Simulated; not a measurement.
**C₂H₈OSi: a spread of methods and bases**

How do the results and run time of C₂H₈OSi respond when the settings are drawn wide?

Computed with an electronic-structure code, Gaussian basis. Level: the settings change from run to run.

## Step 1: The relaxed structure

The structure was relaxed beforehand with PBE0-D4 in a triple-zeta def2 set.

SMILES `CO[SiH2]C`, 12 atoms, charge 0, spin multiplicity 1.

Atoms are counted from 1 here; the program's logs count them from 0.

Bond lengths: C1–O2 1.406 Å, C1–H5 1.092 Å, C1–H6 1.097 Å, C1–H7 1.096 Å, O2–Si3 1.646 Å, Si3–C4 1.864 Å, Si3–H8 1.494 Å, Si3–H9 1.483 Å, C4–H10 1.093 Å, C4–H11 1.094 Å, C4–H12 1.093 Å. Angles: O2–C1–H5 108.4°, O2–C1–H6 111.7°, O2–C1–H7 111.6°, H5–C1–H6 108.3°, H5–C1–H7 108.2°, H6–C1–H7 108.4°, C1–O2–Si3 122.9°, O2–Si3–C4 112.5°, O2–Si3–H8 109.3°, O2–Si3–H9 105.4°, C4–Si3–H8 108.9°, C4–Si3–H9 110.9°, H8–Si3–H9 109.8°, Si3–C4–H10 111.6°, Si3–C4–H11 110.0°, Si3–C4–H12 111.1°, H10–C4–H11 107.6°, H10–C4–H12 108.3° and more.

Coordinates:

```xyz
12

C     0.09091    1.59950   -1.01071
O     0.71531    0.34031   -1.04632
Si    0.81308   -0.64730    0.26687
C    -0.85418   -1.27703    0.81341
H     0.30649    2.11804   -1.94678
H     0.46436    2.21436   -0.18219
H    -0.99717    1.50808   -0.91153
H     1.44310    0.09637    1.39853
H     1.69166   -1.76790   -0.14877
H    -1.50882   -0.46002    1.12720
H    -0.73735   -1.95378    1.66473
H    -1.35050   -1.82574    0.00947
```

## Step 2: B3LYP5/aug-cc-pVDZ

This run has coordinates scaled by 0.96, a grid of angular degree 47, high accuracy.

Input file in.yaml:

```yaml
crystal:
  periodic: [false, false, false]
  atoms:
    - {symbol: C, position_ang: [0.087276, 1.535522, -0.970282]}
    - {symbol: O, position_ang: [0.686701, 0.326698, -1.004471]}
    - {symbol: Si, position_ang: [0.780556, -0.621409, 0.256200]}
    - {symbol: C, position_ang: [-0.820011, -1.225947, 0.780874]}
    - {symbol: H, position_ang: [0.294226, 2.033319, -1.868912]}
    - {symbol: H, position_ang: [0.445784, 2.125787, -0.174904]}
    - {symbol: H, position_ang: [-0.957285, 1.447753, -0.875074]}
    - {symbol: H, position_ang: [1.385377, 0.092517, 1.342587]}
    - {symbol: H, position_ang: [1.623994, -1.697186, -0.142819]}
    - {symbol: H, position_ang: [-1.448465, -0.441619, 1.082115]}
    - {symbol: H, position_ang: [-0.707853, -1.875624, 1.598140]}
    - {symbol: H, position_ang: [-1.296476, -1.752706, 0.009089]}
basis:
  gaussian: {orbitals: aug-cc-pVDZ, final_grid: {core_spheres: 20, valence_spheres: 16, degree: 47}}
hamiltonian: {xc: {name: B3LYP5}}
accuracy: high
output: {forces: true}
```

The run is started by

```
$ dft run in.yaml --threads 4 --pin off --events-out ev --progress --plain --max-ram 10444MiB
```

The program printed, cut to the lines that bear on the results:

```text
Functional definition: B3LYP5
  name "B3LYP5"
  cite "Stephens, Devlin, Chabalowski & Frisch, J. Phys. Chem. 98, 11623 (1994) doi:10.1021/j100096a001"
  cite "Becke, Phys. Rev. A 38, 3098 (1988) doi:10.1103/PhysRevA.38.3098"
  cite "Lee, Yang & Parr, Phys. Rev. B 37, 785 (1988) doi:10.1103/PhysRevB.37.785"
  cite "Vosko, Wilk & Nusair, Can. J. Phys. 58, 1200 (1980) doi:10.1139/p80-159"
[...]
3337 factors; integrals over basis functions are off by at most 3.8e-9 eV
[...]
mean field -12126.02393778 eV, -445.6231603993 hartree, gradient 1.4e-8 eV, S^2 0.000000; 0 other end points of the search recorded, 0 dependent functions left out
[...]
reference -12126.02399892 eV, -445.6231626459 hartree; 21, 21 occupied and 147, 147 virtual orbitals, 3337 factors
Total energy: -12126.02399892 eV, -445.6231626459 hartree
Atom 0 at     0.087276     1.535522    -0.970282 Å, force    -0.320499     0.715208    -0.163333 eV/Å
Atom 1 at     0.686701     0.326698    -1.004471 Å, force     1.060185    -0.162065    -3.161861 eV/Å
Atom 2 at     0.780556    -0.621409     0.256200 Å, force     0.839894    -1.666422     1.952819 eV/Å
Atom 3 at    -0.820011    -1.225947     0.780874 Å, force    -0.031454    -0.009172     0.034872 eV/Å
Atom 4 at     0.294226     2.033319    -1.868912 Å, force     0.297286     1.116453    -1.679911 eV/Å
Atom 5 at     0.445784     2.125787    -0.174904 Å, force     0.617326     1.206419     1.463656 eV/Å
Atom 6 at    -0.957285     1.447753    -0.875074 Å, force    -1.995892    -0.034895     0.166151 eV/Å
Atom 7 at     1.385377     0.092517     1.342587 Å, force     0.612222     0.709389     1.072882 eV/Å
Atom 8 at     1.623994    -1.697186    -0.142819 Å, force     0.870000    -1.109414    -0.349452 eV/Å
Atom 9 at    -1.448465    -0.441619     1.082115 Å, force    -1.198331     1.431699     0.573732 eV/Å
Atom 10 at    -0.707853    -1.875624     1.598140 Å, force     0.163082    -1.206862     1.517220 eV/Å
Atom 11 at    -1.296476    -1.752706     0.009089 Å, force    -0.913820    -0.990337    -1.426775 eV/Å
Dipole moment:    -0.243701     0.102321     0.110483 e Å
```

It took 8.5 s on 4 threads of Arm Neoverse V2, shared host; peak memory 0.88 GiB.

Largest force 3.339 eV/Å, dipole 1.38 D.

## Step 3: r2SCAN/6-31++G**

Options: rVV10 dispersion.

Input file in.yaml:

```yaml
crystal:
  periodic: [false, false, false]
  atoms:
    - {symbol: C, position_ang: [0.090913, 1.599502, -1.010710]}
    - {symbol: O, position_ang: [0.715314, 0.340310, -1.046324]}
    - {symbol: Si, position_ang: [0.813079, -0.647301, 0.266875]}
    - {symbol: C, position_ang: [-0.854178, -1.277028, 0.813411]}
    - {symbol: H, position_ang: [0.306486, 2.118040, -1.946783]}
    - {symbol: H, position_ang: [0.464358, 2.214361, -0.182192]}
    - {symbol: H, position_ang: [-0.997171, 1.508076, -0.911535]}
    - {symbol: H, position_ang: [1.443101, 0.096371, 1.398528]}
    - {symbol: H, position_ang: [1.691660, -1.767902, -0.148769]}
    - {symbol: H, position_ang: [-1.508818, -0.460020, 1.127203]}
    - {symbol: H, position_ang: [-0.737347, -1.953775, 1.664729]}
    - {symbol: H, position_ang: [-1.350495, -1.825736, 0.009468]}
basis:
  gaussian: {orbitals: "6-31++G**"}
hamiltonian: {xc: {name: r2SCAN}, dispersion: rvv10}
output: {forces: true}
```

Same command.

The program printed, cut to the lines that bear on the results:

```text
Functional definition: r2SCAN+rVV10
  name "r2SCAN+rVV10"
  cite "Furness, Kaplan, Ning, Perdew & Sun, J. Phys. Chem. Lett. 11, 8208 (2020) doi:10.1021/acs.jpclett.0c02405"
  cite "Furness, Kaplan, Ning, Perdew & Sun, J. Phys. Chem. Lett. 11, 9248 (2020) doi:10.1021/acs.jpclett.0c03077"
  cite "Vydrov & Van Voorhis, J. Chem. Phys. 133, 244103 (2010) doi:10.1063/1.3521275"
  cite "Sabatini, Gorni & de Gironcoli, Phys. Rev. B 87, 041108(R) (2013) doi:10.1103/PhysRevB.87.041108"
  cite "Ning et al., Phys. Rev. B 106, 075422 (2022) doi:10.1103/PhysRevB.106.075422"
  parent "r2scan"
[...]
1279 factors; their error is unknown
[...]
mean field -12124.93471927 eV, -445.5831323573 hartree, gradient 1.1e-5 eV, S^2 0.000000; 0 other end points of the search recorded, 0 dependent functions left out
[...]
Atom 2 at     0.813079    -0.647301     0.266875 Å, force     0.195911    -0.341663     0.433635 eV/Å
Atom 3 at    -0.854178    -1.277028     0.813411 Å, force    -0.012497     0.001513     0.009232 eV/Å
Atom 4 at     0.306486     2.118040    -1.946783 Å, force     0.024239     0.032655    -0.083246 eV/Å
Atom 5 at     0.464358     2.214361    -0.182192 Å, force     0.048550     0.065434     0.090495 eV/Å
Atom 6 at    -0.997171     1.508076    -0.911535 Å, force    -0.120361    -0.021265     0.007864 eV/Å
Atom 7 at     1.443101     0.096371     1.398528 Å, force     0.011305     0.020858     0.031606 eV/Å
Atom 8 at     1.691660    -1.767902    -0.148769 Å, force     0.003853    -0.009740    -0.000821 eV/Å
Atom 9 at    -1.508818    -0.460020     1.127203 Å, force    -0.080099     0.058132     0.036161 eV/Å
Atom 10 at    -0.737347    -1.953775     1.664729 Å, force    -0.019356    -0.064577     0.080086 eV/Å
Atom 11 at    -1.350495    -1.825736     0.009468 Å, force    -0.061613    -0.051451    -0.063640 eV/Å
Dipole moment:    -0.262494     0.122905     0.150083 e Å
```

It took 4.5 s on 4 threads of Arm Neoverse V2, shared host.

Largest force 0.586 eV/Å, dipole 1.57 D.

## Step 4: CAM-B3LYP/cc-pVDZ

Set apart from the defaults: atoms shaken by 0.08 Å, D4 dispersion.

Input file in.yaml:

```yaml
crystal:
  periodic: [false, false, false]
  atoms:
    - {symbol: C, position_ang: [0.128025, 1.548787, -0.864640]}
    - {symbol: O, position_ang: [0.605027, 0.316597, -1.034325]}
    - {symbol: Si, position_ang: [0.971286, -0.516039, 0.212601]}
    - {symbol: C, position_ang: [-0.836107, -1.151279, 0.639163]}
    - {symbol: H, position_ang: [0.332487, 1.988503, -1.904363]}
    - {symbol: H, position_ang: [0.487032, 2.330694, -0.169207]}
    - {symbol: H, position_ang: [-1.117338, 1.513366, -0.872995]}
    - {symbol: H, position_ang: [1.568245, 0.181538, 1.395282]}
    - {symbol: H, position_ang: [1.668348, -1.658093, -0.114645]}
    - {symbol: H, position_ang: [-1.478984, -0.506968, 1.053635]}
    - {symbol: H, position_ang: [-0.738801, -1.945813, 1.740494]}
    - {symbol: H, position_ang: [-1.384448, -1.891420, -0.050070]}
basis:
  gaussian: {orbitals: cc-pVDZ}
hamiltonian: {xc: {name: CAM-B3LYP}, dispersion: d4}
```

Launched as before.

The program printed, cut to the lines that bear on the results:

```text
Functional definition: CAM-B3LYP
  name "CAM-B3LYP"
  cite "Yanai, Tew & Handy, Chem. Phys. Lett. 393, 51 (2004) doi:10.1016/j.cplett.2004.06.011"
  cite "Iikura, Tsuneda, Yanai & Hirao, J. Chem. Phys. 115, 3540 (2001) doi:10.1063/1.1383587"
  cite "Becke, Phys. Rev. A 38, 3098 (1988) doi:10.1103/PhysRevA.38.3098"
  cite "Lee, Yang & Parr, Phys. Rev. B 37, 785 (1988) doi:10.1103/PhysRevB.37.785"
  cite "Vosko, Wilk & Nusair, Can. J. Phys. 58, 1200 (1980) doi:10.1139/p80-159"
[...]
  # Exact exchange under (alpha + beta erf(omega r))/r, Becke's under what is left of 1/r.
[...]
1228 factors; their error is unknown
353 factors; integrals over basis functions are off by at most 1.2e-5 eV
[...]
mean field -12125.25242602 eV, -445.5948078649 hartree, gradient 6.9e-5 eV, S^2 0.000000; 0 other end points of the search recorded, 0 dependent functions left out
reference -12125.25254905 eV, -445.5948123861 hartree; 21, 21 occupied and 79, 79 virtual orbitals, 1228 factors
Total energy: -12125.43651804 eV, -445.6015731221 hartree
```

Wall time 0.9 s (4 threads of Arm Neoverse V2, shared host).

## Step 5: revPBE/def2-mTZVP

Set apart from the defaults: multiplicity 3, atoms shaken by 0.08 Å, D3(BJ) with three-body dispersion, high accuracy, the search for lower states set to full.

Input file in.yaml:

```yaml
crystal:
  periodic: [false, false, false]
  atoms:
    - {symbol: C, position_ang: [0.170625, 1.709911, -1.065425]}
    - {symbol: O, position_ang: [0.691262, 0.349508, -1.009288]}
    - {symbol: Si, position_ang: [0.707571, -0.581777, 0.335824]}
    - {symbol: C, position_ang: [-0.760751, -1.261195, 0.812850]}
    - {symbol: H, position_ang: [0.307194, 2.239915, -1.805233]}
    - {symbol: H, position_ang: [0.388874, 2.226577, -0.224360]}
    - {symbol: H, position_ang: [-0.910801, 1.377595, -0.952144]}
    - {symbol: H, position_ang: [1.431664, 0.038374, 1.333658]}
    - {symbol: H, position_ang: [1.702256, -1.785095, -0.078533]}
    - {symbol: H, position_ang: [-1.485537, -0.414333, 1.247891]}
    - {symbol: H, position_ang: [-0.635223, -2.090816, 1.604734]}
    - {symbol: H, position_ang: [-1.260197, -1.876045, -0.026622]}
basis:
  gaussian: {orbitals: def2-mTZVP}
magnetization: {spin_polarized: true, initial_magnetization: 2}
hamiltonian: {xc: {name: revPBE}, dispersion: d3bjatm}
accuracy: high
scf: {lower_state_search: full}
output: {forces: true}
```

The command is unchanged.

The program printed, cut to the lines that bear on the results:

```text
Functional definition: revPBE
  name "revPBE"
  cite "Zhang & Yang, Phys. Rev. Lett. 80, 890 (1998) doi:10.1103/PhysRevLett.80.890"
  cite "Perdew, Burke & Ernzerhof, Phys. Rev. Lett. 77, 3865 (1996) doi:10.1103/PhysRevLett.77.3865"
[...]
2294 factors; integrals over basis functions are off by at most 4.0e-9 eV
[...]
mean field -12119.77379680 eV, -445.3934719547 hartree, gradient 8.3e-8 eV, S^2 2.002725; 17 other end points of the search recorded, 0 dependent functions left out
[...]
reference -12119.77380261 eV, -445.3934721680 hartree; 22, 20 occupied and 86, 88 virtual orbitals, 2294 factors
Total energy: -12120.32514135 eV, -445.4137334932 hartree
Atom 0 at     0.170625     1.709911    -1.065425 Å, force    -1.801827    -5.447282     5.544121 eV/Å
Atom 1 at     0.691262     0.349508    -1.009288 Å, force     0.174860     1.449994    -4.078982 eV/Å
Atom 2 at     0.707571    -0.581777     0.335824 Å, force     4.704091    -1.483488    -0.082169 eV/Å
Atom 3 at    -0.760751    -1.261195     0.812850 Å, force    -6.472372    -3.120036     2.011083 eV/Å
Atom 4 at     0.307194     2.239915    -1.805233 Å, force     1.626753     4.582091    -8.384114 eV/Å
Atom 5 at     0.388874     2.226577    -0.224360 Å, force     0.621372     1.717134     3.260369 eV/Å
Atom 6 at    -0.910801     1.377595    -0.952144 Å, force    -0.554779     0.000740    -0.001278 eV/Å
Atom 7 at     1.431664     0.038374     1.333658 Å, force     1.044045     1.378227     2.012524 eV/Å
Atom 8 at     1.702256    -1.785095    -0.078533 Å, force    -0.795318     0.769000    -0.069497 eV/Å
Atom 9 at    -1.485537    -0.414333     1.247891 Å, force     1.293889    -1.734210    -1.030034 eV/Å
Atom 10 at    -0.635223    -2.090816     1.604734 Å, force    -0.118322     0.590160    -0.172409 eV/Å
Atom 11 at    -1.260197    -1.876045    -0.026622 Å, force     0.277607     1.297669     0.990386 eV/Å
Dipole moment:    -0.261044     0.204672    -0.009030 e Å
```

Wall time 24 s (4 threads of Arm Neoverse V2, shared host).

Largest force 9.692 eV/Å, dipole 1.59 D, ⟨S²⟩ 2.003.

## Step 6: wB97X/6-31++G**

This run has atoms shaken by 0.15 Å, a point charge of -1.00 e beside it, high accuracy.

Input file in.yaml:

```yaml
crystal:
  periodic: [false, false, false]
  atoms:
    - {symbol: C, position_ang: [0.228763, 1.710992, -0.769320]}
    - {symbol: O, position_ang: [0.834892, 0.082636, -1.156613]}
    - {symbol: Si, position_ang: [0.784030, -0.546636, 0.126004]}
    - {symbol: C, position_ang: [-0.825701, -1.252070, 0.883497]}
    - {symbol: H, position_ang: [0.263943, 2.067992, -2.209443]}
    - {symbol: H, position_ang: [0.651241, 2.131883, 0.000358]}
    - {symbol: H, position_ang: [-1.205602, 1.374921, -0.902007]}
    - {symbol: H, position_ang: [1.210594, -0.110273, 1.404604]}
    - {symbol: H, position_ang: [1.873387, -1.747344, 0.111295]}
    - {symbol: H, position_ang: [-1.248309, -0.432727, 1.067203]}
    - {symbol: H, position_ang: [-0.974580, -2.059058, 1.392068]}
    - {symbol: H, position_ang: [-1.488597, -1.823069, -0.035941]}
basis:
  gaussian: {orbitals: "6-31++G**", point_charges: [{charge: -1.00, position_ang: [4.559, 0.633, 0.333]}]}
hamiltonian: {xc: {name: wB97X}}
accuracy: high
output: {forces: true}
```

Same command.

The program printed, cut to the lines that bear on the results:

```text
Functional definition: wB97X
  name "wB97X"
  cite "Chai & Head-Gordon, J. Chem. Phys. 128, 084106 (2008) doi:10.1063/1.2834918"
  cite "Becke, J. Chem. Phys. 107, 8554 (1997) doi:10.1063/1.475007"
[...]
  # The coefficients of nought are those of the uniform gas.
[...]
      + exact_x_lr(omega)
[...]
      + integral(e_c_pw_opposite_spin*poly(b97_u_opposite, 1, cos1, cos2, cos3, cos4))
2832 factors; integrals over basis functions are off by at most 3.7e-9 eV
543 factors; integrals over basis functions are off by at most 2.5e-9 eV
[...]
mean field -12119.88907559 eV, -445.3977083722 hartree, gradient 2.9e-8 eV, S^2 0.000000; 0 other end points of the search recorded, 0 dependent functions left out
[...]
reference -12119.88906867 eV, -445.3977081176 hartree; 21, 21 occupied and 107, 107 virtual orbitals, 2832 factors
Total energy: -12119.88906867 eV, -445.3977081176 hartree
[...]
Atom 2 at     0.784030    -0.546636     0.126004 Å, force     2.243398   -11.072879    12.169795 eV/Å
Atom 3 at    -0.825701    -1.252070     0.883497 Å, force     2.134775    -3.406923    -9.981098 eV/Å
Atom 4 at     0.263943     2.067992    -2.209443 Å, force     0.556415    -0.374034     5.385551 eV/Å
Atom 5 at     0.651241     2.131883     0.000358 Å, force     2.694743     2.537745     4.408136 eV/Å
Atom 6 at    -1.205602     1.374921    -0.902007 Å, force     4.777995     1.394259     1.432163 eV/Å
Atom 7 at     1.210594    -0.110273     1.404604 Å, force     0.630871     2.030973     1.008824 eV/Å
Atom 8 at     1.873387    -1.747344     0.111295 Å, force    -1.364955     0.897909    -0.460275 eV/Å
Atom 9 at    -1.248309    -0.432727     1.067203 Å, force    -4.669111     6.573249     2.534755 eV/Å
Atom 10 at    -0.974580    -2.059058     1.392068 Å, force     0.175814    -4.488867     4.805288 eV/Å
Atom 11 at    -1.488597    -1.823069    -0.035941 Å, force     1.359738     2.143294     1.493807 eV/Å
Dipole moment:    -0.034539     0.827262    -0.074829 e Å
```

It took 17 s on 4 threads of Arm Neoverse V2, shared host; peak memory 0.91 GiB.

Largest force 16.606 eV/Å, dipole 3.99 D.

## Step 7: r2SCAN50/def2-TZVPP

Options: D3(BJ) dispersion, high accuracy.

Input file in.yaml:

```yaml
crystal:
  periodic: [false, false, false]
  atoms:
    - {symbol: C, position_ang: [0.090913, 1.599502, -1.010710]}
    - {symbol: O, position_ang: [0.715314, 0.340310, -1.046324]}
    - {symbol: Si, position_ang: [0.813079, -0.647301, 0.266875]}
    - {symbol: C, position_ang: [-0.854178, -1.277028, 0.813411]}
    - {symbol: H, position_ang: [0.306486, 2.118040, -1.946783]}
    - {symbol: H, position_ang: [0.464358, 2.214361, -0.182192]}
    - {symbol: H, position_ang: [-0.997171, 1.508076, -0.911535]}
    - {symbol: H, position_ang: [1.443101, 0.096371, 1.398528]}
    - {symbol: H, position_ang: [1.691660, -1.767902, -0.148769]}
    - {symbol: H, position_ang: [-1.508818, -0.460020, 1.127203]}
    - {symbol: H, position_ang: [-0.737347, -1.953775, 1.664729]}
    - {symbol: H, position_ang: [-1.350495, -1.825736, 0.009468]}
basis:
  gaussian: {orbitals: def2-TZVPP}
hamiltonian: {xc: {name: r2SCAN50}, dispersion: d3bj}
accuracy: high
output: {forces: true}
```

Same command.

The program printed, cut to the lines that bear on the results:

```text
Warning: the engine holds no damping parameters fitted to this dispersion correction and functional, so the run takes those fitted to r2scan50 beside the three-body term, which d3bj leaves out (hamiltonian.dispersion, under Limitations)
Functional definition: r2SCAN50
  name "r2SCAN50"
  cite "Bursch, Neugebauer, Ehlert & Grimme, J. Chem. Phys. 156, 134105 (2022) doi:10.1063/5.0086040"
  cite "Furness, Kaplan, Ning, Perdew & Sun, J. Phys. Chem. Lett. 11, 8208 (2020) doi:10.1021/acs.jpclett.0c02405"
  cite "Furness, Kaplan, Ning, Perdew & Sun, J. Phys. Chem. Lett. 11, 9248 (2020) doi:10.1021/acs.jpclett.0c03077"
  parent r2scan
[...]
4454 factors; integrals over basis functions are off by at most 1.0e-8 eV
[...]
mean field -12128.09689461 eV, -445.6993401577 hartree, gradient 4.7e-8 eV, S^2 0.000000; 0 other end points of the search recorded, 0 dependent functions left out
[...]
reference -12128.09689523 eV, -445.6993401805 hartree; 21, 21 occupied and 226, 226 virtual orbitals, 4454 factors
[...]
Atom 1 at     0.715314     0.340310    -1.046324 Å, force    -0.223726     0.129333     0.498747 eV/Å
Atom 2 at     0.813079    -0.647301     0.266875 Å, force    -0.004665     0.193184    -0.284267 eV/Å
Atom 3 at    -0.854178    -1.277028     0.813411 Å, force    -0.068517    -0.022027     0.012666 eV/Å
Atom 4 at     0.306486     2.118040    -1.946783 Å, force    -0.065231    -0.184104     0.312628 eV/Å
Atom 5 at     0.464358     2.214361    -0.182192 Å, force    -0.106023    -0.228110    -0.265267 eV/Å
Atom 6 at    -0.997171     1.508076    -0.911535 Å, force     0.365563    -0.003540    -0.028999 eV/Å
Atom 7 at     1.443101     0.096371     1.398528 Å, force    -0.106646    -0.114020    -0.196645 eV/Å
Atom 8 at     1.691660    -1.767902    -0.148769 Å, force    -0.148684     0.177354     0.084754 eV/Å
Atom 9 at    -1.508818    -0.460020     1.127203 Å, force     0.194934    -0.241004    -0.095558 eV/Å
Atom 10 at    -0.737347    -1.953775     1.664729 Å, force    -0.033200     0.203991    -0.254872 eV/Å
Atom 11 at    -1.350495    -1.825736     0.009468 Å, force     0.148518     0.167020     0.240691 eV/Å
Dipole moment:    -0.253340     0.119387     0.136681 e Å
```

It took 24 s on 4 threads of Arm Neoverse V2, shared host; peak memory 1.9 GiB.

Largest force 0.562 eV/Å, dipole 1.50 D.

## Step 8: rPW86-PBE/cc-pVTZ-DK

Options: unrestricted orbitals, rVV10 dispersion.

Edit in.yaml of step 7 so:

```diff
@@ -16,5 +16,4 @@
 basis:
-  gaussian: {orbitals: def2-TZVPP}
-hamiltonian: {xc: {name: r2SCAN50}, dispersion: d3bj}
-accuracy: high
-output: {forces: true}
+  gaussian: {orbitals: cc-pVTZ-DK}
+magnetization: {spin_polarized: true, initial_magnetization: 0}
+hamiltonian: {xc: {name: rPW86-PBE}, dispersion: rvv10}
```

Same command.

The program printed, cut to the lines that bear on the results:

```text
Functional definition: rPW86-PBE+rVV10
  name "rPW86-PBE+rVV10"
  cite "Murray, Lee & Langreth, J. Chem. Theory Comput. 5, 2754 (2009) doi:10.1021/ct900365q"
  cite "Perdew, Burke & Ernzerhof, Phys. Rev. Lett. 77, 3865 (1996) doi:10.1103/PhysRevLett.77.3865"
  cite "Vydrov & Van Voorhis, J. Chem. Phys. 133, 244103 (2010) doi:10.1063/1.3521275"
  cite "Sabatini, Gorni & de Gironcoli, Phys. Rev. B 87, 041108(R) (2013) doi:10.1103/PhysRevB.87.041108"
  parent "pbe"
[...]
1246 factors; their error is unknown
[...]
mean field -12163.93089092 eV, -447.0162152328 hartree, gradient 4.9e-5 eV, S^2 0.000000; 0 other end points of the search recorded, 0 dependent functions left out
reference -12163.93100820 eV, -447.0162195427 hartree; 21, 21 occupied and 215, 215 virtual orbitals, 1246 factors
Total energy: -12163.93100820 eV, -447.0162195427 hartree
Relativity: scalar
```

It took 8.5 s on 4 threads of Arm Neoverse V2, shared host.

⟨S²⟩ 0.000.

(Part 1 of 2 ends here.)
